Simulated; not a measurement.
**BeSe: response to strain**

BeSe is deformed so: zz strain of -2 %. What stress and forces result, by LAPW, PAW and all-electron datasets made for the crystal?

Program: an electronic-structure code. Level of theory: DFT PBE, scalar-relativistic. These are calculated values, not measurements.

## Step 1: The starting structure

It takes space group F-43m (No. 216, cubic). The conventional cell has a = 5.070 Å, b = 5.070 Å, c = 5.070 Å, α = 90.00°, β = 90.00°, γ = 90.00°. Be (site symmetry -43m) is surrounded by 4 Se at 2.20 Å. Se (site symmetry -43m) is surrounded by 4 Be at 2.20 Å.

Coordinates:

```cif
data_structure
_symmetry_space_group_name_H-M 'P 1'
_symmetry_Int_Tables_number 1
_cell_length_a 3.5850
_cell_length_b 3.5850
_cell_length_c 3.5850
_cell_angle_alpha 60.000
_cell_angle_beta 60.000
_cell_angle_gamma 60.000
_cell_volume 32.58
loop_
_atom_site_label
_atom_site_type_symbol
_atom_site_fract_x
_atom_site_fract_y
_atom_site_fract_z
_atom_site_occupancy
Be1 Be 0.00000 0.00000 0.00000 1
Se1 Se 0.75000 0.75000 0.75000 1
```

Atoms are numbered in the order of the input: Be1, Se2.

## Step 2: After the deformation

Space group F-43m before, I-4m2 after.

## Step 3: LAPW, all electrons

input.yaml reads:

```yaml
crystal:
  lattice:
    - [0.0, 2.535, 2.4843]
    - [2.535, 0.0, 2.4843]
    - [2.535, 2.535, 0.0]
  atoms:
    - { symbol: Be, position: [0.0, 0.0, 0.0] }
    - { symbol: Se, position: [0.75, 0.75, 0.75] }
kpoints:
  mp_grid: { grid: [10, 10, 10] }
  band_path:
    path:
      - [0.0, 0.0, 0.0]
      - [0.0, 0.5, 0.5]
      - [0.25, 0.75, 0.5]
      - [0.0, 0.5, 0.0]
      - [0.0, 0.0, 0.0]
      - [0.5, 0.5, 0.0]
      - [0.3801541025, 0.6198458975, 0.0]
      - [-0.3801541025, 0.3801541025, 0.0]
      - [0.0, 0.0, 0.0]
    npoints: 5
scf:
  occupations: { method: fermi_dirac, width: 0.03 }
hamiltonian:
  xc: pbe
  pseudopotentials: { kind: all_electron, lapw: { basis_error: 0.0005 } }
output:
  forces: true
  stress: true
  eigenvalues: true
```

Command:

```console
> dft run input.yaml --threads 1 --pin off --max-ram 3072MiB --backend cpu --events-out ev --progress --plain --runs-dir out
```

Output (excerpt; [...] marks lines left out):

```text
LAPW: plane waves up to 8.715 Å⁻¹, error target 5.0e-4 eV per atom; small_component_spin mean_spin; Be in spheres of 0.904 Å, 4 of its electrons in bands, Dirac shells []; Se in spheres of 1.277 Å, 24 of its electrons in bands, Dirac shells []
[...]
Pseudopotentials: kind: all_electron
Pseudopotential: Be, LAPW, valence charge 4, Koelling and Harmon's equation, gaussian nucleus
Pseudopotential: Se, LAPW, valence charge 24, Koelling and Harmon's equation, gaussian nucleus
Functional definition: PBE
[...]
Crystal: 2 atoms, lattice volume = 31.929 Å³
Basis set: ecut = 289.34775692856175 eV, 339 PW (Γ), exchange–correlation at level 2
Bands: 18, of which v1, the nominal top of the filled ones, is band 14 counted from 1 (13 counted from 0)
Symmetry: 8 space group operations
Space group: I-4m2 (ITA 119), of the structure as read, at distance tolerance 3.2e-5 Å
k-points: 102 of 1000 (time reversal used)
[...]
SCF iter   1: F=—  HF=-66529.238867 eV  |F-HF|=—  |Δ(HF+E_count)|=         —  Δρ=3.55e-2  dr2=4.86e-1  ethr=1.73e-3  ⟨swp⟩=2.0  Hψ=12315  notcnv=0
[...]
the basis was enlarged: its passes take 188.7 KiB over the memory plan, 1 of 1 planned eigensolver slots
[...]
SCF iter   6: F=-66529.111491 eV  HF=-66529.111491 eV  |F-HF|=6.93e-9  |Δ(HF+E_count)|=   9.54e-7  Δρ=6.29e-6  dr2=8.95e-9  ethr=1.46e-9  ⟨swp⟩=2.2  Hψ=5120  notcnv=0
[...]
NSCF: frozen V_eff on 41 k-points
SCF converged after 6 iterations
Free energy (F): -66529.111491 eV
[...]
E sigma→0 (E₀):  -66529.111491 eV
Fermi energy:    9.640787 eV
[...]
--- Forces (eV/Å), atoms counted from 1 ---
  atom   1  Be    -0.00000000    -0.00000000     0.00000000
  atom   2  Se     0.00000000     0.00000000     0.00000000
[...]
--- Stress (GPa, compression-positive) ---
        6.802161      -0.000000       0.000000
       -0.000000       6.802161       0.000000
        0.000000       0.000000       8.405485
  P = ⅓ Tr σ = 7.3366 GPa (73.366 kbar)
--- Band table (eV; the first three rows and the last of 102) ---
  k-point 0: bands = ["-198.6924", "-138.1613", "-138.1613", "-138.1586", "-91.2091", "-38.3911", "-38.3888", "-38.3888", "-38.3836", "-38.3806", "-5.8206", "8.3718", "8.3718", "8.4835", "13.2592", "13.3934", "13.4326", "13.4326"]
[...]
```

Run time: 12 s. Hardware: 1 thread of Intel Xeon 6975P-C (Granite Rapids), shared host; peak memory 0.39 GiB.

This run gives: pressure 7.34 GPa; gap 2.31 eV, indirect from Γ to M.

## Step 4: PAW on the default files

input.yaml reads:

```yaml
crystal:
  lattice:
    - [0.0, 2.535, 2.4843]
    - [2.535, 0.0, 2.4843]
    - [2.535, 2.535, 0.0]
  atoms:
    - { symbol: Be, position: [0.0, 0.0, 0.0] }
    - { symbol: Se, position: [0.75, 0.75, 0.75] }
kpoints:
  mp_grid: { grid: [10, 10, 10] }
scf:
  occupations: { method: fermi_dirac, width: 0.03 }
hamiltonian:
  xc: pbe
  pseudopotentials: { kind: paw }
output:
  forces: true
  stress: true
  eigenvalues: true
  efg: { contact_densities: true }
```

Command:

```console
> dft run input.yaml --threads 1 --pin off --max-ram 3072MiB --backend cpu --events-out ev --progress --plain --runs-dir out
```

Output:

```text
Engine: dft
Pseudopotentials: kind: paw
Pseudopotential: Be, paw, valence charge 2, recommended cutoff 420 eV (normal)
Pseudopotential: Se, paw, valence charge 16, recommended cutoff 420 eV (normal)
[... 1 set-up line as earlier in the session ...]
  parameter kappa = 0.804
  parameter beta = 0.06672455060314922
  exchange = pbe_x(kappa = kappa, mu = beta*pi^2/3)
  correlation = pbe_c(beta = beta)
Crystal: 2 atoms, lattice volume = 31.929 Å³
Basis set: ecut = 420 eV, 609 PW (Γ), exchange–correlation on 48×48×48 points (8 copies of the dense FFT grid, shifted against one another)
Bands: 13, of which v1, the nominal top of the filled ones, is band 9 counted from 1 (8 counted from 0)
[... 2 set-up lines as earlier in the session ...]
k-points: 102 of 1000 (time reversal used)
Non-local potential: Be, projectors of the file, l = 0: 2, l = 1: 2, l = 2: 1
Non-local potential: Se, projectors of the file, l = 0: 2, l = 1: 2, l = 2: 3, l = 3: 1
PAW form: soft (Blöchl's): semilocal exchange-correlation on the pseudo side does not see the compensation charge
PAW one-centre angular grid: Be, 110 points (default); XC on 64 Gauss nodes
PAW one-centre angular grid: Se, 590 points (default); XC on 64 Gauss nodes
Initial density: superposition of atomic densities (neutral atoms: chi_scale 0, normalization atom), corrected by the library's trained network
Initial wavefunctions: pseudopotential atomic-orbital guess
Functional: x = pbe(κ = 0.804, μ = 0.2195149727645171), c = pbe(β = 0.06672455060314922)
SCF iter   1: F=—  HF=-5563.375943 eV  |F-HF|=—  |Δ(HF+E_count)|=         —  Δρ=5.94e-4  dr2=1.06e-4  ethr=1.77e-3  ⟨swp⟩=6.2  Hψ=8192  notcnv=0
preconditioner: auto → none  [insulator: Δε(μ)=2.311 eV  Ē_g=12.540 eV  σ=0.030 eV  W_gap=1.00  n_scr=12 (ndim 8)  ℏωp=18.6 eV  f_vac=0.008  D(μ)=0.00/eV (n_scr^D=0)  ε∞_Penn≈3.2]
SCF iter   2: F=—  HF=-5563.375882 eV  |F-HF|=—  |Δ(HF+E_count)|=   6.12e-5  Δρ=4.37e-4  dr2=7.09e-5  ethr=5.90e-7  ⟨swp⟩=2.0  Hψ=3038  notcnv=0
SCF iter   3: F=—  HF=-5563.375903 eV  |F-HF|=—  |Δ(HF+E_count)|=   2.19e-5  Δρ=1.45e-4  dr2=3.44e-6  ethr=3.94e-7  ⟨swp⟩=3.0  Hψ=2244  notcnv=0
SCF iter   4: F=—  HF=-5563.375914 eV  |F-HF|=—  |Δ(HF+E_count)|=   1.05e-5  Δρ=6.05e-5  dr2=1.20e-6  ethr=1.91e-8  ⟨swp⟩=2.0  Hψ=1734  notcnv=0
SCF iter   5: F=—  HF=-5563.375914 eV  |F-HF|=—  |Δ(HF+E_count)|=   2.34e-7  Δρ=1.73e-5  dr2=1.16e-7  ethr=6.68e-9  ⟨swp⟩=2.2  Hψ=1812  notcnv=0
SCF iter   6: F=-5563.375914 eV  HF=-5563.375914 eV  |F-HF|=1.93e-9  |Δ(HF+E_count)|=   1.75e-8  Δρ=2.55e-6  dr2=2.78e-9  ethr=5.56e-10  ⟨swp⟩=5.0  Hψ=5879  notcnv=0
SCF 1 converged in 6 iterations: F = -5563.375914 eV  dr2 = 2.78e-9
SCF converged after 6 iterations
Free energy (F): -5563.375914 eV
Harris-Foulkes:  -5563.375914 eV  (|F-HF|=1.93e-9)
Internal energy: -5563.375914 eV  (E = F + TS)
E sigma→0 (E₀):  -5563.375914 eV
Fermi energy:    9.068958 eV
--- Per-component energies (eV) ---
  E_band       = -370.843363
  E_kinetic    = 141.296132
  E_local      = -2461.005070  (includes V_loc(G=0)·N_el)
  E_nonlocal   = -591.939911
  E_hartree    = 1221.111048
  E_xc         = -124.968530
  E_vxc        = -120.349281  (∫ρ·V_xc dr)
  E_paw        = -1970.199787  (= ΣΔE_a)
  E_vpaw       = 218.935601  (= ΣTr[D̂ρ^β])
  E_aug_tail   = -0.000593  (compensation charges beyond the density's cutoff)
  E_ewald      = -1777.669203
  E_smearing   = -0.000000  (= −TS)
  E_closure    = 0.000000  (closes the sum)
  Σ components = -5563.375914   (vs F -5563.375914, Δ=0.00e0)
--- Forces (eV/Å), atoms counted from 1 ---
  atom   1  Be    -0.00000000     0.00000000     0.00000000
  atom   2  Se     0.00000000     0.00000000     0.00000000
  max |Σ_I F_I| component: 2.20e-16 eV/Å
--- Stress (GPa, compression-positive) ---
        6.817649      -0.000000       0.000000
        0.000000       6.817649       0.000000
       -0.000000       0.000000       8.419176
  P = ⅓ Tr σ = 7.3515 GPa (73.515 kbar)
--- PAW observables at the nuclei: V_zz in 10²¹ V/m², potentials from the cell's mean, atoms counted from 1 ---
  atom   1  Be V_zz =    +0.021528   η = 0.0000   by run symmetry: allowed
            electrostatic potential = -242.759440 V   contact ρ = 238.610098 e/Å³
  atom   2  Se V_zz =    -0.818482   η = 0.0000   by run symmetry: allowed
            electrostatic potential = -4710.078737 V   contact ρ = 262864.749573 e/Å³
--- Band table (eV; the first three rows and the last of 102) ---
  k-point 0: bands = ["-38.9539", "-38.9514", "-38.9514", "-38.9463", "-38.9430", "-6.3941", "7.7996", "7.7996", "7.9113", "12.6859", "12.8213", "12.8605", "12.8605"]
  k-point 1: bands = ["-38.9539", "-38.9513", "-38.9513", "-38.9463", "-38.9430", "-6.2855", "6.8655", "7.6351", "7.7269", "12.6360", "13.0935", "13.1153", "13.8895"]
  k-point 2: bands = ["-38.9536", "-38.9511", "-38.9510", "-38.9462", "-38.9430", "-5.9765", "5.0911", "7.2703", "7.3944", "12.5621", "13.6059", "13.6245", "15.7515"]
  k-point 101: bands = ["-38.9543", "-38.9491", "-38.9491", "-38.9453", "-38.9438", "-4.3068", "2.5133", "4.8411", "4.8411", "10.2248", "11.8768", "20.1030", "20.1030"]
```

Run time: 2.7 s. Hardware: 1 thread of Intel Xeon 6975P-C (Granite Rapids), shared host; peak memory 0.42 GiB.

This run gives: pressure 7.35 GPa; gap on the k mesh 2.31 eV; Vzz Be1 0.02 (η = 0.00), Se2 -0.82 (η = 0.00) (10²¹ V/m²).

## Step 5: All-electron PAW on datasets made for the crystal

input.yaml, as its differences from that of step 4:

```diff
@@ -14,3 +14,3 @@
   xc: pbe
-  pseudopotentials: { kind: paw }
+  pseudopotentials: { kind: all_electron, datasets: crystal }
 output:
```

Command:

```console
> dft run input.yaml --threads 1 --pin off --max-ram 3072MiB --backend cpu --events-out ev --progress --plain --runs-dir out
```

Output (excerpt; [...] marks lines left out):

```text
[...]
[... 1 set-up line as earlier in the session ...]
Pseudopotential: Be, paw, valence charge 2, recommended cutoff 220 eV (normal), Koelling and Harmon's equation, gaussian nucleus
Pseudopotential: Se, paw, valence charge 16, recommended cutoff 220 eV (normal), Koelling and Harmon's equation, gaussian nucleus
[... 1 set-up line as earlier in the session ...]
[...]
Crystal: 2 atoms, lattice volume = 31.929 Å³
Basis set: ecut = 220 eV, 259 PW (Γ), exchange–correlation on 40×40×40 points (8 copies of the dense FFT grid, shifted against one another)
Bands: 8, of which v1, the nominal top of the filled ones, is band 4 counted from 1 (3 counted from 0)
[... 2 set-up lines as earlier in the session ...]
k-points: 102 of 1000 (time reversal used)
[...]
--- Forces (eV/Å), atoms counted from 1 ---
  atom   1  Be    -0.00000000     0.00000000    -0.00000000
  atom   2  Se     0.00000000     0.00000000    -0.00000000
[...]
--- Stress (GPa, compression-positive) ---
        6.798212      -0.000000       0.000000
        0.000000       6.798212       0.000000
        0.000000       0.000000       8.401364
  P = ⅓ Tr σ = 7.3326 GPa (73.326 kbar)
  It holds what live shells' own plane waves past their cutoff add
--- PAW observables at the nuclei: V_zz in 10²¹ V/m², potentials from the cell's mean, atoms counted from 1 ---
  atom   1  Be V_zz =    +0.021874   η = 0.0000   by run symmetry: allowed
            electrostatic potential = -242.821046 V   contact ρ = 238.642412 e/Å³
  atom   2  Se V_zz =    -0.844766   η = 0.0000   by run symmetry: allowed
            electrostatic potential = -4710.018097 V   contact ρ = 262935.190726 e/Å³
--- Band table (eV; the first three rows and the last of 102) ---
  k-point 0: bands = ["-5.8206", "8.3717", "8.3717", "8.4834", "13.2594", "13.3933"]
[...]
```

It took 4.4 s on 1 thread of Intel Xeon 6975P-C (Granite Rapids), shared host; peak memory 0.48 GiB.

Result: pressure 7.33 GPa; gap on the k mesh 2.31 eV; Vzz Be1 0.02 (η = 0.00), Se2 -0.84 (η = 0.00) (10²¹ V/m²).

## Step 6: Side by side

Stress (GPa, compression positive):

```csv
method,xx,yy,zz,yz,xz,xy
LAPW,6.80,6.80,8.41,0.00,0.00,0.00
PAW,6.82,6.82,8.42,0.00,0.00,0.00
crystal datasets,6.80,6.80,8.40,0.00,0.00,0.00
```

```
          method  pressure (GPa)  gap on the k mesh (eV)  Vzz Be1 (10²¹ V/m²)  Vzz Se2 (10²¹ V/m²)  SCF cycles, all passes
            LAPW            7.34                    2.31                    –                    –                       6
             PAW            7.35                    2.31                 0.02                -0.82                       6
crystal datasets            7.33                    2.31                 0.02                -0.84                       7
```

## Step 7: Summary of results

| quantity | value |
| --- | --- |
| pressure | LAPW 7.34, PAW 7.35, crystal datasets 7.33 GPa |
| largest shear or deviatoric stress (LAPW) | 1.07 GPa |

**Reading.** The largest part of the stress beyond the pressure is 1.07 GPa in size, in the zz component; the atoms are carried along and not relaxed. No run of the undeformed cell stands beside it, so the pressure holds what the given cell had before the change. PAW: stress within 0.02 GPa of LAPW. Crystal datasets: stress within 0.01 GPa of LAPW.
